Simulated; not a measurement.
**GaFe3: substituted relatives**

Aim: put other elements on the sites of GaFe3 (Fe → Sn; Ga → Ge), relax each crystal within the symmetry of the start, and see how size, gap and stability follow.

Computed with an electronic-structure code (DFT r2SCAN, scalar-relativistic, plane waves, PAW, unless a step's input says otherwise).

1 further run of the same task is left out (set aside as unsound or not needed). Runs told in other sessions of the task aren't counted.

**1. The system as given**

It takes space group Pm-3m (No. 221, cubic). Conventional cell: a = 3.641 Å, b = 3.641 Å, c = 3.641 Å, α = 90.00°, β = 90.00°, γ = 90.00°. Around Ga (site symmetry m-3m) lie 12 Fe at 2.57 Å. Around Fe (site symmetry 4/mmm) lie 4 Ga at 2.57 Å and 8 Fe at 2.57 Å.

Structure file:

```cif
data_structure
_symmetry_space_group_name_H-M 'Pm-3m'
_symmetry_Int_Tables_number 221
_cell_length_a 3.6408
_cell_length_b 3.6408
_cell_length_c 3.6408
_cell_angle_alpha 90.000
_cell_angle_beta 90.000
_cell_angle_gamma 90.000
_cell_volume 48.26
loop_
_atom_site_label
_atom_site_type_symbol
_atom_site_symmetry_multiplicity
_atom_site_Wyckoff_symbol
_atom_site_fract_x
_atom_site_fract_y
_atom_site_fract_z
_atom_site_occupancy
Ga1 Ga 1 a 0.00000 0.00000 0.00000 1
Fe1 Fe 3 c 0.00000 0.50000 0.50000 1
```

It is the result of an earlier relaxation at this level (volume 12.06 Å³/atom; gap on the mesh: none (metal), site moments up to 2.6 μB).

**2. Fe → Sn: the starting cell**

GaSn3 starts from the relaxed positions of GaFe3, with all lengths scaled by 1.027, a guess from tabulated radii.

**3. Quick check of gap, pressure and forces (GaSn3)**

input.yaml

```yaml
crystal:
  lattice:
    - [3.7394183334, 0.0, 0.0]
    - [0.0, 3.7394183334, 0.0]
    - [0.0, 0.0, 3.7394183334]
  atoms:
    - { symbol: Ga, position: [0.0, 0.0, 0.0] }
    - { symbol: Sn, position: [0.0, 0.5, 0.5] }
    - { symbol: Sn, position: [0.5, 0.0, 0.5] }
    - { symbol: Sn, position: [0.5, 0.5, 0.0] }
basis:
  ecutwfc: 500
kpoints:
  mp_grid: { grid: [6, 6, 6] }
hamiltonian:
  xc: r2scan
scf:
  occupations: { method: gaussian, width: 0.1 }
output:
  forces: true
  stress: true
  eigenvalues: true
```

Run with:

```sh
$ dft run input.yaml --threads 1 --pin off --max-ram 2560MiB --backend cpu --events-out ev --progress --plain --runs-dir out
```

Standard output (excerpt; [...] marks lines left out):

```text
Warning: RAYON_NUM_THREADS=1 ignored (pool sized by the plan → 1); use --threads N
[...]
Pseudopotentials: kind: paw
Pseudopotential: Ga, paw, valence charge 13, recommended cutoff 500 eV (meta_gga), Ga.paw
Pseudopotential: Sn, paw, valence charge 14, recommended cutoff 500 eV (meta_gga), Sn.paw
Functional definition: r2SCAN
[...]
Crystal: 4 atoms, lattice volume = 52.289 Å³
Basis set: ecut = 500 eV, 1357 PW (Γ), exchange–correlation on 120×120×120 points (64 copies of the dense FFT grid, shifted against one another)
Bands: 33, of which v1, the nominal top of the filled ones, is band 28 counted from 1 (27 counted from 0)
Symmetry: 48 space group operations
[...]
SCF converged after 7 iterations
Free energy (F): -21891.922133 eV
[...]
E sigma→0 (E₀):  -21891.919145 eV
Entropy (-TS):   -0.005977 eV (-1.494 meV/atom)
Fermi energy:    24.222062 eV
[...]
--- Forces (eV/Å), atoms counted from 1 ---
  atom   1  Ga    -0.00000000     0.00000000    -0.00000000
  atom   2  Sn     0.00000000     0.00000000     0.00000000
  atom   3  Sn     0.00000000    -0.00000000     0.00000000
  atom   4  Sn     0.00000000    -0.00000000    -0.00000000
[...]
--- Stress (GPa, compression-positive) ---
      163.570195       0.000000       0.000000
        0.000000     163.570195       0.000000
        0.000000       0.000000     163.570195
  P = ⅓ Tr σ = 163.5702 GPa (1635.702 kbar)
--- Band table (eV; the first three rows and the last of 20) ---
[...]
```

Wall time 5.7 s (1 thread of Arm Neoverse V2, shared host); peak memory 0.46 GiB.

Read-out: pressure 163.6 GPa, largest force 0.00 eV/Å, gap on this mesh none (metal). With stress or forces this large, a rough relaxation on a coarse mesh goes ahead of the careful one.

**4. Rough relaxation on the coarse mesh (GaSn3)**

Edit input.yaml of step 3 so:

```diff
@@ -22 +22,6 @@
   eigenvalues: true
+relax:
+  adjacent_minimum: "off"
+  f_tol: 0.05
+  max_steps: 60
+  cell: { stress_tol: 0.5 }
```

Run with:

```sh
$ dft run input.yaml --threads 1 --pin off --max-ram 2560MiB --backend cpu --events-out ev --progress --plain --runs-dir out
```

Standard output:

```text
Warning: RAYON_NUM_THREADS=1 ignored (pool sized by the plan → 1); use --threads N
Engine: dft, aarch64-unknown-linux-gnu
[... 4 set-up lines as earlier in the session ...]
  parameter k0 = 0.174
  parameter k1 = 0.065
  parameter a1 = 4.9479
  exchange = r2scan_x(k0 = k0, k1 = k1, a1 = a1)
  correlation = r2scan_c
Crystal: 4 atoms, lattice volume = 52.289 Å³
Basis set: ecut = 500 eV, 1357 PW (Γ), exchange–correlation on 120×120×120 points (64 copies of the dense FFT grid, shifted against one another)
Bands: 33, of which v1, the nominal top of the filled ones, is band 28 counted from 1 (27 counted from 0)
[... 1 set-up line as earlier in the session ...]
Space group: Pm-3m (ITA 221), of the structure as read, at distance tolerance 3.7e-5 Å
k-points: 20 of 216
Non-local potential: Ga, projectors of the file, l = 0: 2, l = 1: 2, l = 2: 3, l = 3: 1
Non-local potential: Sn, projectors of the file, l = 0: 2, l = 1: 2, l = 2: 2, l = 3: 2
PAW form: soft (Blöchl's): semilocal exchange-correlation on the pseudo side does not see the compensation charge
PAW frozen core: Ga, regenerated for the run's functional (the file was generated under x = pbe(κ = 0.804, μ = 0.2195149727645171), c = pbe(β = 0.06672455060314922))
PAW frozen core: Sn, regenerated for the run's functional (the file was generated under x = pbe(κ = 0.804, μ = 0.2195149727645171), c = pbe(β = 0.06672455060314922))
PAW one-centre angular grid: Ga, 590 points (default); XC on 160 Gauss nodes
PAW one-centre angular grid: Sn, 590 points (default); XC on 249 of its mesh's 2787 points in the sphere
Initial density: superposition of atomic densities (neutral atoms: chi_scale 0, normalization atom), corrected by the library's trained network
Initial wavefunctions: pseudopotential atomic-orbital guess
Functional: x = r2scan, c = r2scan; τ floored in thin density (d = 2e-4 eV/Å³)
SCF iter   1: F=—  HF=-21891.792135 eV  |F-HF|=—  |Δ(HF+E_count)|=         —  Δρ=5.12e-3  dr2=9.95e-3  dr2_τ=7.87e-2  ethr=1.77e-3  ⟨swp⟩=10.1  Hψ=3833  notcnv=0
preconditioner: auto → Resta (q_TF=auto, 2.751 Å⁻¹)  ε∞=4.0  [insulator: Δε(μ)=0.244 eV  Ē_g=22.098 eV  σ=0.100 eV  W_gap=0.78  n_scr=18 (ndim 8)  ℏωp=38.1 eV  f_vac=0.000  D(μ)=1.16/eV (n_scr^D=6)  ε∞_Penn≈4.0]
SCF iter   2: F=—  HF=-21891.920326 eV  |F-HF|=—  |Δ(HF+E_count)|=   1.28e-1  Δρ=2.21e-3  dr2=1.45e-3  dr2_τ=4.66e-5  ethr=1.81e-5  ⟨swp⟩=2.8  Hψ=1442  notcnv=0  defer=19
SCF iter   3: F=—  HF=-21891.921083 eV  |F-HF|=—  |Δ(HF+E_count)|=   7.57e-4  Δρ=1.60e-3  dr2=8.71e-4  dr2_τ=8.18e-6  ethr=2.64e-6  ⟨swp⟩=2.0  Hψ=888  notcnv=0  defer=19
SCF iter   4: F=—  HF=-21891.921987 eV  |F-HF|=—  |Δ(HF+E_count)|=   9.04e-4  Δρ=5.81e-4  dr2=1.02e-4  dr2_τ=2.57e-6  ethr=1.58e-6  ⟨swp⟩=3.0  Hψ=1212  notcnv=0  defer=19
SCF iter   5: F=—  HF=-21891.922113 eV  |F-HF|=—  |Δ(HF+E_count)|=   1.25e-4  Δρ=1.75e-4  dr2=1.21e-5  dr2_τ=1.81e-7  ethr=1.86e-7  ⟨swp⟩=2.6  Hψ=1226  notcnv=0  defer=19
SCF iter   6: F=—  HF=-21891.922132 eV  |F-HF|=—  |Δ(HF+E_count)|=   1.93e-5  Δρ=4.69e-5  dr2=9.49e-7  dr2_τ=1.27e-8  ethr=2.19e-8  ⟨swp⟩=2.5  Hψ=1189  notcnv=0  defer=19
SCF iter   7: F=-21891.922133 eV  HF=-21891.922133 eV  |F-HF|=4.41e-9  |Δ(HF+E_count)|=   1.29e-6  Δρ=5.88e-6  dr2=1.15e-8  dr2_τ=1.48e-10  ethr=1.82e-10  ⟨swp⟩=9.9  Hψ=3571  notcnv=0
SCF 1 converged in 7 iterations: F = -21891.922133 eV  dr2 = 1.15e-8
relax step   1: F+E_penalty+E_count = -21891.92213326 eV  Δ(F+E_penalty+E_count) = +0.000e0 eV  max|allowed force component| = 3.579e-29 eV/Å  Δτ_max = 0.0000 Å  P = +163.570 GPa  Ω = 52.289 Å³  (7 SCF iters, dr2 threshold 1.00e-7 eV, accepted)
Crystal: 4 atoms, lattice volume = 60.315 Å³
Basis set: ecut = 500 eV, 1551 PW (Γ), exchange–correlation on 120×120×120 points (64 copies of the dense FFT grid, shifted against one another)
Initial density: handed on by an earlier stage of this run
Initial wavefunctions: those handed on with the density
iter 1 solved again at ethr=6.74e-5 eV; its pass at ethr=3.10e-3 eV (dr2=3.71e-2 eV) is discarded
SCF iter   1: F=—  HF=-21897.169437 eV  |F-HF|=—  |Δ(HF+E_count)|=         —  Δρ=7.99e-3  dr2=3.71e-2  dr2_τ=2.74e-1  ethr=6.74e-5  ⟨swp⟩=1.8  Hψ=4748  notcnv=0
preconditioner: auto → Kerker (q_TF=auto, 2.687 Å⁻¹)  [metal: Δε(μ)=0.093 eV  Ē_g=21.266 eV  σ=0.100 eV  W_gap=0.46  n_scr=18 (ndim 8)  ℏωp=35.5 eV  f_vac=0.000  D(μ)=1.12/eV (n_scr^D=6)]
SCF iter   2: F=—  HF=-21898.121674 eV  |F-HF|=—  |Δ(HF+E_count)|=   9.52e-1  Δρ=4.59e-3  dr2=1.23e-2  dr2_τ=8.86e-5  ethr=6.74e-5  ⟨swp⟩=2.0  Hψ=1320  notcnv=0
SCF iter   3: F=—  HF=-21898.121891 eV  |F-HF|=—  |Δ(HF+E_count)|=   2.17e-4  Δρ=1.43e-3  dr2=1.57e-3  dr2_τ=5.00e-5  ethr=2.23e-5  ⟨swp⟩=2.8  Hψ=1147  notcnv=0
SCF iter   4: F=—  HF=-21898.121783 eV  |F-HF|=—  |Δ(HF+E_count)|=   1.08e-4  Δρ=4.37e-4  dr2=1.01e-4  dr2_τ=2.80e-6  ethr=2.85e-6  ⟨swp⟩=2.0  Hψ=1210  notcnv=0
SCF iter   5: F=—  HF=-21898.121827 eV  |F-HF|=—  |Δ(HF+E_count)|=   4.40e-5  Δρ=1.79e-4  dr2=1.75e-5  dr2_τ=9.30e-8  ethr=1.84e-7  ⟨swp⟩=2.0  Hψ=910  notcnv=0
SCF iter   6: F=—  HF=-21898.121838 eV  |F-HF|=—  |Δ(HF+E_count)|=   1.08e-5  Δρ=1.45e-4  dr2=8.94e-6  dr2_τ=1.22e-7  ethr=3.19e-8  ⟨swp⟩=3.0  Hψ=1037  notcnv=0
SCF iter   7: F=—  HF=-21898.121835 eV  |F-HF|=—  |Δ(HF+E_count)|=   3.01e-6  Δρ=6.28e-5  dr2=2.39e-6  dr2_τ=3.67e-8  ethr=1.63e-8  ⟨swp⟩=2.4  Hψ=1102  notcnv=0
SCF iter   8: F=-21898.121837 eV  HF=-21898.121837 eV  |F-HF|=8.83e-8  |Δ(HF+E_count)|=   2.50e-6  Δρ=1.17e-5  dr2=7.79e-8  dr2_τ=7.06e-10  ethr=7.27e-10  ⟨swp⟩=5.8  Hψ=3643  notcnv=0
SCF 2 converged in 8 iterations: F = -21898.121837 eV  dr2 = 7.79e-8
relax step   2: F+E_penalty+E_count = -21898.12183738 eV  Δ(F+E_penalty+E_count) = -6.200e0 eV  max|allowed force component| = 8.546e-30 eV/Å  Δτ_max = 0.0000 Å  P = +91.241 GPa  Ω = 60.315 Å³  energy of the carried Pulay correction = -2.890e-3 eV  (8 SCF iters, dr2 threshold 4.00e-7 eV, accepted)
Crystal: 4 atoms, lattice volume = 69.124 Å³
Basis set: ecut = 500 eV, 1743 PW (Γ), exchange–correlation on 120×120×120 points (64 copies of the dense FFT grid, shifted against one another)
iter 1 solved again at ethr=4.43e-5 eV; its pass at ethr=3.10e-3 eV (dr2=2.43e-2 eV) is discarded
SCF iter   1: F=—  HF=-21900.952811 eV  |F-HF|=—  |Δ(HF+E_count)|=         —  Δρ=5.48e-3  dr2=2.38e-2  dr2_τ=2.14e-1  ethr=4.43e-5  ⟨swp⟩=2.0  Hψ=4815  notcnv=0
preconditioner: auto → Resta (q_TF=auto, 2.626 Å⁻¹)  ε∞=3.6  [insulator: Δε(μ)=0.168 eV  Ē_g=20.501 eV  σ=0.100 eV  W_gap=0.65  n_scr=18 (ndim 8)  ℏωp=33.1 eV  f_vac=0.000  D(μ)=1.53/eV (n_scr^D=6)  ε∞_Penn≈3.6]
SCF iter   2: F=—  HF=-21901.832551 eV  |F-HF|=—  |Δ(HF+E_count)|=   8.80e-1  Δρ=2.77e-3  dr2=4.87e-3  dr2_τ=4.79e-5  ethr=4.34e-5  ⟨swp⟩=2.0  Hψ=1320  notcnv=0
SCF iter   3: F=—  HF=-21901.833044 eV  |F-HF|=—  |Δ(HF+E_count)|=   4.93e-4  Δρ=8.40e-4  dr2=5.55e-4  dr2_τ=1.89e-5  ethr=8.86e-6  ⟨swp⟩=2.0  Hψ=922  notcnv=0
SCF iter   4: F=—  HF=-21901.833100 eV  |F-HF|=—  |Δ(HF+E_count)|=   5.62e-5  Δρ=3.09e-4  dr2=2.82e-5  dr2_τ=1.22e-6  ethr=1.01e-6  ⟨swp⟩=2.0  Hψ=1214  notcnv=0
SCF iter   5: F=—  HF=-21901.833113 eV  |F-HF|=—  |Δ(HF+E_count)|=   1.29e-5  Δρ=8.01e-5  dr2=5.20e-6  dr2_τ=5.44e-8  ethr=5.13e-8  ⟨swp⟩=3.4  Hψ=1327  notcnv=0
SCF iter   6: F=—  HF=-21901.833111 eV  |F-HF|=—  |Δ(HF+E_count)|=   1.35e-6  Δρ=3.60e-5  dr2=6.01e-7  dr2_τ=8.26e-9  ethr=9.45e-9  ⟨swp⟩=3.0  Hψ=1124  notcnv=0
SCF iter   7: F=-21901.833112 eV  HF=-21901.833112 eV  |F-HF|=1.59e-7  |Δ(HF+E_count)|=   7.17e-7  Δρ=1.32e-5  dr2=1.18e-7  dr2_τ=2.25e-9  ethr=7.27e-10  ⟨swp⟩=7.8  Hψ=3241  notcnv=0
SCF 3 converged in 7 iterations: F = -21901.833112 eV  dr2 = 1.18e-7
relax step   3: F+E_penalty+E_count = -21901.83311224 eV  Δ(F+E_penalty+E_count) = -3.711e0 eV  max|allowed force component| = 2.429e-29 eV/Å  Δτ_max = 0.0000 Å  P = +48.235 GPa  Ω = 69.124 Å³  energy of the carried Pulay correction = -5.625e-3 eV  (7 SCF iters, dr2 threshold 4.00e-7 eV, accepted)
[... 13 lines left out ...]
relax step   4: F+E_penalty+E_count = -21903.89047026 eV  Δ(F+E_penalty+E_count) = -2.057e0 eV  max|allowed force component| = 3.501e-29 eV/Å  Δτ_max = 0.0000 Å  P = +23.018 GPa  Ω = 78.750 Å³  energy of the carried Pulay correction = -8.203e-3 eV  (8 SCF iters, dr2 threshold 4.00e-7 eV, accepted)
[... 12 lines left out ...]
relax step   5: F+E_penalty+E_count = -21904.87846493 eV  Δ(F+E_penalty+E_count) = -9.880e-1 eV  max|allowed force component| = 1.821e-29 eV/Å  Δτ_max = 0.0000 Å  P = +8.106 GPa  Ω = 89.511 Å³  energy of the carried Pulay correction = -1.068e-2 eV  (7 SCF iters, dr2 threshold 4.00e-7 eV, accepted)
[... 12 lines left out ...]
relax step   6: F+E_penalty+E_count = -21905.12205171 eV  Δ(F+E_penalty+E_count) = -2.436e-1 eV  max|allowed force component| = 1.574e-29 eV/Å  Δτ_max = 0.0000 Å  P = -0.814 GPa  Ω = 101.211 Å³  energy of the carried Pulay correction = -1.300e-2 eV  (7 SCF iters, dr2 threshold 4.00e-7 eV, accepted)
[... 10 lines left out ...]
relax step   7: F+E_penalty+E_count = -21905.12541113 eV  Δ(F+E_penalty+E_count) = -3.359e-3 eV  max|allowed force component| = 1.392e-29 eV/Å  Δτ_max = 0.0000 Å  P = +0.135 GPa  Ω = 99.766 Å³  energy of the carried Pulay correction = -1.274e-2 eV  (5 SCF iters, dr2 threshold 4.00e-7 eV, accepted)
[... 13 lines left out ...]
relax step   8: F+E_penalty+E_count = -21905.18816681 eV  Δ(F+E_penalty+E_count) = -6.276e-2 eV  max|allowed force component| = 2.404e-29 eV/Å  Δτ_max = 0.0000 Å  P = +1.099 GPa  Ω = 99.766 Å³  stress off target by 1.10e0 GPa  SCF on the basis re-selected at this cell (its energy is not comparable with the rows above)  (8 SCF iters)
[... 12 lines left out ...]
relax step   9: F+E_penalty+E_count = -21905.19475099 eV  Δ(F+E_penalty+E_count) = -6.584e-3 eV  max|allowed force component| = 1.066e-28 eV/Å  Δτ_max = 0.0000 Å  P = +0.217 GPa  Ω = 101.427 Å³  energy of the carried Pulay correction = -1.716e-4 eV  (6 SCF iters, dr2 threshold 4.00e-7 eV, accepted)
iter 1 solved again at ethr=3.50e-7 eV; its pass at ethr=3.10e-3 eV (dr2=1.92e-4 eV) is discarded
SCF iter   1: F=—  HF=-21905.194877 eV  |F-HF|=—  |Δ(HF+E_count)|=         —  Δρ=3.72e-5  dr2=1.49e-7  dr2_τ=3.96e-8  ethr=3.50e-7  ⟨swp⟩=2.9  Hψ=4310  notcnv=0
eigensolver tolerance schedule: the retry pair's looser diagonalisation over-reported the residual by 1286.92 of it (diagonalisation noise at 0.17 of the residual, at the tolerance the schedule requests for it); recorded, not acted on — ethr = c·dr2/N_el stays at c = 1.0e-1
preconditioner: auto → Kerker (q_TF=auto, 2.464 Å⁻¹)  [metal: Δε(μ)=0.059 eV  Ē_g=18.843 eV  σ=0.100 eV  W_gap=0.32  n_scr=26 (ndim 8)  ℏωp=27.3 eV  f_vac=0.000  D(μ)=2.37/eV (n_scr^D=18)]
SCF iter   2: F=—  HF=-21905.194899 eV  |F-HF|=—  |Δ(HF+E_count)|=   2.28e-5  Δρ=2.06e-5  dr2=6.98e-8  dr2_τ=5.08e-8  ethr=2.72e-10  ⟨swp⟩=3.0  Hψ=1330  notcnv=0
SCF iter   3: F=—  HF=-21905.194905 eV  |F-HF|=—  |Δ(HF+E_count)|=   5.68e-6  Δρ=5.36e-6  dr2=1.06e-8  dr2_τ=3.55e-9  ethr=1.27e-10  ⟨swp⟩=2.0  Hψ=915  notcnv=0
SCF iter   4: F=-21905.194906 eV  HF=-21905.194906 eV  |F-HF|=1.35e-8  |Δ(HF+E_count)|=   3.86e-7  Δρ=1.44e-6  dr2=2.34e-9  dr2_τ=1.48e-10  ethr=7.27e-12  ⟨swp⟩=6.2  Hψ=2440  notcnv=0
SCF 10 converged in 4 iterations: F = -21905.194906 eV  dr2 = 2.34e-9
relax step  10: F+E_penalty+E_count = -21905.19490558 eV  Δ(F+E_penalty+E_count) = -1.546e-4 eV  max|allowed force component| = 2.907e-29 eV/Å  Δτ_max = 0.0000 Å  P = +0.217 GPa  Ω = 101.427 Å³  stress off target by 2.17e-1 GPa  SCF on the basis re-selected at this cell (its energy is not comparable with the rows above)  (4 SCF iters)
basis re-selected at this cell: Δ(F+E_penalty+E_count) = -1.546e-4 eV, ΔP = +0.000 GPa vs the last step (what re-selecting the basis moved, of the pressure what is left beyond the Pulay correction that the steps carried, after the strain that the cell walked since its last selection, with what the two solves' SCF thresholds leave and, on support functions, any second-order correction that the steps lacked; it is no measure of the basis error at this ecutwfc). This SCF's stress stands 2.17e-1 GPa from its target on what of the cell is left free (relax.cell.stress_tol is 5.00e-1 GPa) and its largest allowed force component is 2.91e-29 eV/Å (relax.f_tol is 5.00e-2 eV/Å): within both
SCF converged after 4 iterations
Free energy (F): -21905.194906 eV
Harris-Foulkes:  -21905.194906 eV  (|F-HF|=1.35e-8)
Internal energy: -21905.183040 eV  (E = F + TS)
E sigma→0 (E₀):  -21905.188973 eV
Entropy (-TS):   -0.011865 eV (-2.966 meV/atom)
Fermi energy:    10.558970 eV
--- Per-component energies (eV) ---
  E_band       = -315.688728
  E_kinetic    = 670.933561
  E_local      = -4313.397287  (includes V_loc(G=0)·N_el)
  E_nonlocal   = 323.278282
  E_hartree    = 2426.901883
  E_xc         = -1187.539783
  E_vxc        = -374.955179  (∫ρ·V_xc dr)
  E_paw        = -14471.323024  (= ΣΔE_a)
  E_vpaw       = -1499.128344  (= ΣTr[D̂ρ^β])
  E_aug_tail   = -0.000039  (compensation charges beyond the density's cutoff)
  E_vtau       = 23.776763  (kinetic-family band-sum trace: ∫τ·v_τ [+ j·A + Jᵃ·Aᵃ] dr)
  E_ewald      = -5355.589523
  E_core_change = 1.552890  (= ΣΔE_core)
  E_smearing   = -0.011865  (= −TS)
  E_closure    = 0.000000  (closes the sum)
  Σ components = -21905.194906   (vs F -21905.194906, Δ=0.00e0)
--- Forces (eV/Å), atoms counted from 1 ---
  atom   1  Ga    -0.00000000    -0.00000000     0.00000000
  atom   2  Sn    -0.00000000     0.00000000     0.00000000
  atom   3  Sn    -0.00000000    -0.00000000    -0.00000000
  atom   4  Sn    -0.00000000    -0.00000000     0.00000000
  max |Σ_I F_I| component: 6.11e-29 eV/Å
--- Stress (GPa, compression-positive) ---
        0.217293      -0.000000       0.000000
       -0.000000       0.217293       0.000000
        0.000000       0.000000       0.217293
  P = ⅓ Tr σ = 0.2173 GPa (2.173 kbar)
--- Band table (eV; the first three rows and the last of 20) ---
  k-point 0: bands = ["-11.9362", "-11.9362", "-11.9362", "-11.9099", "-11.8353", "-11.8353", "-11.7589", "-11.7589", "-11.7589", "-11.7193", "-11.7193", "-11.6646", "-11.6333", "-11.6333", "-11.6333", "-4.8188", "-4.8188", "-4.8131", "-4.8131", "-4.8131", "-1.1857", "5.8231", "5.8231", "6.7210", "6.7938", "6.7938", "6.7938", "13.1146", "13.1146", "13.1146", "13.3944", "13.3944", "13.3944"]
  k-point 1: bands = ["-11.9336", "-11.9177", "-11.9177", "-11.8980", "-11.8338", "-11.8248", "-11.7615", "-11.7594", "-11.7594", "-11.7293", "-11.7191", "-11.6739", "-11.6539", "-11.6539", "-11.6333", "-4.8187", "-4.8175", "-4.8150", "-4.8150", "-4.8132", "-0.9774", "4.0973", "5.9177", "6.5626", "7.0307", "7.0307", "9.1125", "12.1375", "12.1375", "12.2763", "12.5121", "13.5065", "13.5065"]
  k-point 2: bands = ["-11.9280", "-11.8686", "-11.8668", "-11.8668", "-11.8302", "-11.7982", "-11.7670", "-11.7620", "-11.7620", "-11.7557", "-11.7187", "-11.7075", "-11.7075", "-11.6979", "-11.6333", "-4.8186", "-4.8186", "-4.8185", "-4.8150", "-4.8132", "-0.3573", "2.2447", "6.1354", "6.7915", "7.7221", "7.7221", "10.4409", "10.4409", "11.1231", "11.2089", "12.0706", "14.1921", "14.1921"]
  k-point 19: bands = ["-11.8651", "-11.8651", "-11.8651", "-11.8534", "-11.8534", "-11.8534", "-11.8528", "-11.7380", "-11.7380", "-11.7380", "-11.7345", "-11.7345", "-11.6576", "-11.6576", "-11.6576", "-4.8255", "-4.8255", "-4.8255", "-4.8069", "-4.8069", "3.4906", "3.4906", "3.4906", "4.9586", "5.2769", "5.9081", "5.9081", "5.9081", "17.1569", "17.1569", "17.5030", "17.5030", "17.5030"]
--- Relaxed structure (8 steps of the walk, 8 accepted, 2 SCFs on fresh bases) ---
  F+E_penalty+E_count = -21905.19490558 eV   max|allowed force component| = 2.907e-29 eV/Å   (the final SCF, on the basis selected at the relaxed cell)
  cell:  # Å, volume = 101.4271 Å³
    - [4.663564068991901, -6.419766481290768e-35, 4.172848212839011e-33]
    - [-1.4765462906968805e-33, 4.663564068991901, -3.851859888774472e-34]
    - [1.2197556314452493e-33, -3.851859888774472e-34, 4.663564068991901]
  atoms:
    - { symbol: Ga, position: [-2.4477557369279144e-36, 1.3412360202356432e-37, -3.353090050762937e-38] }
    - { symbol: Sn, position: [2.112446731896081e-36, 0.49999999999999994, 0.49999999999999994] }
    - { symbol: Sn, position: [0.49999999999999994, -1.408297821228583e-36, 0.49999999999999994] }
    - { symbol: Sn, position: [0.49999999999999994, 0.49999999999999994, 1.005927015181055e-37] }
```

Run time: 65 s. Hardware: 1 thread of Arm Neoverse V2, shared host; peak memory 0.6 GiB.

Relaxation path:

```csv
step,E - E(step 1) (eV/cell),largest force component (eV/Å),pressure (GPa),volume (Å³)
1,0.0000,0.0000,163.57,52.29
2,-6.1997,0.0000,91.24,60.32
3,-9.9110,0.0000,48.23,69.12
4,-11.9683,0.0000,23.02,78.75
5,-12.9563,0.0000,8.11,89.51
6,-13.1999,0.0000,-0.81,101.21
7,-13.2033,0.0000,0.13,99.77
8,-13.2660,0.0000,1.10,99.77
9,-13.2726,0.0000,0.22,101.43
10,-13.2728,0.0000,0.22,101.43
```

Step 1 is the start. Steps 8, 10 each repeat the geometry before them on a plane-wave basis chosen anew, so the energy can jump there without any move.

|  | before | after | change |
| --- | --- | --- | --- |
| a (Å) | 3.739 | 4.664 | +24.7 % |
| b (Å) | 3.739 | 4.664 | +24.7 % |
| c (Å) | 3.739 | 4.664 | +24.7 % |
| volume (Å³/atom) | 13.07 | 25.36 | +94.0 % |
| shortest distance (Å) | 2.644 | 3.298 | +24.7 % |
| space group (0.01 Å) | Pm-3m | Pm-3m | same |

Forces and stress were held to the start's 48 operations: a distortion of lower symmetry was not tested.

(Part 1 of 3 ends here.)
